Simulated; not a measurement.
# CH₇AlOSi (built from SMILES [CH3][Al]([OH])[SiH3]): search for a transition state, part 2 of 2

Gaussian basis; PBE0-D4.

## Step 7: Relaxing after a step of 0.30 Å one way along the mode

Contents of downa/in.yaml:

```yaml
crystal:
  periodic: [false, false, false]
  atoms:
    - {symbol: Al, position_ang: [-0.715260, -0.992437, -0.513760]}
    - {symbol: Si, position_ang: [1.384925, -0.042098, 1.308440]}
    - {symbol: O, position_ang: [-0.556710, -2.505728, -0.117663]}
    - {symbol: H, position_ang: [0.653505, -1.133710, 0.811821]}
    - {symbol: C, position_ang: [-1.321742, 0.688817, -1.351167]}
    - {symbol: H, position_ang: [2.339796, -0.679492, 2.210473]}
    - {symbol: H, position_ang: [2.098191, 0.723931, 0.230734]}
    - {symbol: H, position_ang: [0.527932, 0.949607, 2.036922]}
    - {symbol: H, position_ang: [-0.564718, 1.145049, -1.986220]}
    - {symbol: H, position_ang: [-2.169864, 0.416459, -1.992515]}
    - {symbol: H, position_ang: [-1.676056, 1.429402, -0.636965]}
basis:
  gaussian: {orbitals: def2-TZVP}
hamiltonian: {xc: pbe0, dispersion: d4}
relax: {f_tol: 0.005, max_steps: 200}
```

Run with:

```
$ dft run in.yaml --threads 4 --pin off --events-out ev --progress --plain --max-ram 9574MiB
```

Output, shortened:

```text
Functional definition: PBE0
  name "PBE0"
  cite "Adamo & Barone, J. Chem. Phys. 110, 6158 (1999) doi:10.1063/1.478522"
  cite "Perdew, Burke & Ernzerhof, Phys. Rev. Lett. 77, 3865 (1996) doi:10.1103/PhysRevLett.77.3865"
  parent pbe
[...]
1186 factors; their error is unknown
[...]
mean field -17663.21074380 eV, -649.1110222803 hartree, gradient 2.6e-5 eV, S^2 0.000000; 0 other end points of the search recorded, 0 dependent functions left out
[...]
reference -17663.21078113 eV, -649.1110236523 hartree; 24, 24 occupied and 154, 154 virtual orbitals, 1186 factors
relax step   1: F+E_penalty+E_count = -17663.37797600 eV  Δ(F+E_penalty+E_count) = +0.000e0 eV  max|allowed force component| = 2.546e0 eV/Å  Δτ_max = 0.0000 Å  (28 SCF iters, accepted)
[...]
Atom 1 at     1.423436     0.167133     1.281701 Å, force     0.000816    -0.000313     0.001085 eV/Å
Atom 2 at    -1.001162    -2.856367    -0.464758 Å, force     0.000810     0.000167     0.000364 eV/Å
Atom 3 at     0.629682    -0.984749     0.721687 Å, force     0.000328     0.000208     0.000028 eV/Å
Atom 4 at    -1.225505     0.574995    -1.217946 Å, force    -0.001142     0.004034     0.000814 eV/Å
Atom 5 at     2.390656    -0.396724     2.249701 Å, force    -0.001187     0.000449    -0.001051 eV/Å
Atom 6 at     2.114202     0.841426     0.156992 Å, force     0.000114    -0.000036     0.000189 eV/Å
Atom 7 at     0.479155     1.099922     1.941328 Å, force     0.000386    -0.000045    -0.000102 eV/Å
Atom 8 at    -0.315363     0.985753    -1.661874 Å, force    -0.000858    -0.000877     0.000709 eV/Å
Atom 9 at    -2.027451     0.647078    -1.956417 Å, force     0.000867     0.000008     0.000239 eV/Å
Atom 10 at    -1.496300     1.194594    -0.359429 Å, force     0.000948    -0.001441    -0.001894 eV/Å
Dipole moment:     0.271552     1.259167     0.047706 e Å
```

It took 38 s on 4 threads of Arm Neoverse V1, shared host.

Relaxation path:

```
step  energy from step 1 (eV)  largest force component (eV/Å)
   1                   0.0000                          2.5455
   2                  -0.3182                          0.7318
   3                  -0.4092                          0.0877
   4                  -0.4370                          0.1860
   5                  -0.4431                          0.1142
   6                  -0.4464                          0.0586
   7                  -0.4475                          0.0326
   8                  -0.4478                          0.0565
   9                  -0.4483                          0.0201
  10                  -0.4484                          0.0242
  11                  -0.4485                          0.0099
  12                  -0.4485                          0.0015
  13                  -0.4485                          0.0029
  14                  -0.4485                          0.0051
  15                  -0.4485                          0.0040
```

Distances of close pairs at the start and the end, largest changes first:

```
  bond  before (Å)  after (Å)  change (Å)
Al1–H4       1.911      2.155      +0.244
Si2–H4       1.405      1.507      +0.102
Al1–C5       1.974      1.939      -0.035
Al1–O3       1.572      1.599      +0.027
Si2–H7       1.502      1.482      -0.020
Si2–H6       1.460      1.480      +0.020
Si2–H8       1.500      1.482      -0.017
C5–H10       1.098      1.093      -0.005
```

## Step 8: Relaxing after a step of 0.30 Å the other way along the mode

Contents of downb/in.yaml:

```yaml
crystal:
  periodic: [false, false, false]
  atoms:
    - {symbol: Al, position_ang: [-0.608011, -0.784921, -0.440487]}
    - {symbol: Si, position_ang: [1.331861, 0.021752, 1.247260]}
    - {symbol: O, position_ang: [-0.276552, -2.336915, 0.117371]}
    - {symbol: H, position_ang: [0.380032, -1.636844, 0.632742]}
    - {symbol: C, position_ang: [-1.360084, 0.683487, -1.382625]}
    - {symbol: H, position_ang: [2.285510, -0.699227, 2.167357]}
    - {symbol: H, position_ang: [2.144278, 0.760432, 0.252364]}
    - {symbol: H, position_ang: [0.558619, 0.985898, 2.066437]}
    - {symbol: H, position_ang: [-0.571581, 1.147957, -1.988207]}
    - {symbol: H, position_ang: [-2.201089, 0.427575, -2.025876]}
    - {symbol: H, position_ang: [-1.682983, 1.430605, -0.646237]}
basis:
  gaussian: {orbitals: def2-TZVP}
hamiltonian: {xc: pbe0, dispersion: d4}
relax: {f_tol: 0.005, max_steps: 200}
```

Run with:

```
$ dft run in.yaml --threads 4 --pin off --events-out ev --progress --plain --max-ram 9574MiB
```

Output, shortened:

```text
[... 5 set-up lines as earlier in the session ...]
[...]
1186 factors; their error is unknown
[...]
mean field -17663.93193305 eV, -649.1375254966 hartree, gradient 2.1e-5 eV, S^2 0.000000; 0 other end points of the search recorded, 0 dependent functions left out
[...]
reference -17663.93196949 eV, -649.1375268357 hartree; 24, 24 occupied and 154, 154 virtual orbitals, 1186 factors
relax step   1: F+E_penalty+E_count = -17664.09997279 eV  Δ(F+E_penalty+E_count) = +0.000e0 eV  max|allowed force component| = 2.599e0 eV/Å  Δτ_max = 0.0000 Å  (27 SCF iters, accepted)
[...]
Atom 1 at     1.474519     0.400435     1.300160 Å, force    -0.000577    -0.004253    -0.002083 eV/Å
Atom 2 at    -0.591633    -2.150512    -0.182131 Å, force    -0.000887     0.002377    -0.000913 eV/Å
Atom 3 at    -0.109067    -2.765522     0.367747 Å, force     0.001673    -0.004973     0.002096 eV/Å
Atom 4 at    -1.363159     0.618088    -1.370747 Å, force    -0.002778     0.000248    -0.002009 eV/Å
Atom 5 at     2.171695    -0.674931     2.064522 Å, force    -0.002216     0.002049     0.001181 eV/Å
Atom 6 at     2.520623     1.142952     0.537121 Å, force    -0.001745     0.001300    -0.000947 eV/Å
Atom 7 at     0.917224     1.358052     2.300561 Å, force     0.001891     0.000131     0.000859 eV/Å
Atom 8 at    -0.738634     1.139544    -2.103313 Å, force     0.001401     0.000233     0.000544 eV/Å
Atom 9 at    -2.094929     0.016912    -1.915685 Å, force    -0.000162     0.000672    -0.000208 eV/Å
Atom 10 at    -1.903061     1.391584    -0.815265 Å, force     0.000093     0.000381     0.000744 eV/Å
Dipole moment:     0.022696    -0.013424     0.021320 e Å
```

Run time: 34 s. Hardware: 4 threads of Arm Neoverse V1, shared host.

Step by step:

```
step  energy from step 1 (eV)  largest force component (eV/Å)
   1                   0.0000                          2.5985
   2                  -0.6323                          2.6523
   3                  -1.1828                          1.3212
   4                  -1.5576                          1.1723
   5                  -1.7927                          0.9175
   6                  -1.9561                          0.6453
   7                  -2.0388                          0.3231
   8                  -2.0741                          0.7576
   9                  -2.0884                          0.2055
  10                  -2.0959                          0.0211
  11                  -2.0962                          0.0097
  12                  -2.0963                          0.0104
  13                  -2.0964                          0.0050
```

Distances of close pairs at the start and the end, largest changes first:

```
   bond  before (Å)  after (Å)  change (Å)
 Al1–H4       1.689      2.360      +0.671
Al1–Si2       2.695      2.462      -0.233
  O3–H4       1.089      0.956      -0.134
 Al1–C5       1.900      1.943      +0.043
 Al1–O3       1.682      1.702      +0.020
 Si2–H6       1.509      1.492      -0.016
 Si2–H7       1.482      1.493      +0.011
 Si2–H8       1.483      1.493      +0.010
```

## Step 9: What the saddle joins

```
   pair  start side (Å)  saddle (Å)  end side (Å)
 Si2–H4           3.661       1.705         1.507
Al1–Si2           2.462       2.816         3.421
  O3–H4           0.956       1.571         2.751
```

## Step 10: Outcome

The summary covers parts 1 to 2.

| quantity | value |
| --- | --- |
| imaginary mode | 967i cm⁻¹ |
| barrier from the start side | 274.3 kJ/mol |
| barrier from the end side | 45.6 kJ/mol |
| energy of the step | +228.7 kJ/mol |
| pairs that change | Si2–H4 formed, Al1–Si2 broken, O3–H4 broken |
| zero-point energy at the saddle | 1.856 eV |

What this shows: The point has a single imaginary mode (967i cm⁻¹), as a transition state must. Going downhill both ways gives the intended start and end. At PBE0-D4/def2-TZVP the electronic barrier is 274.3 kJ/mol, about 111 kT at 298 K, and the step runs 228.7 kJ/mol uphill. The ends are the nearest minima, not always the lowest complexes.
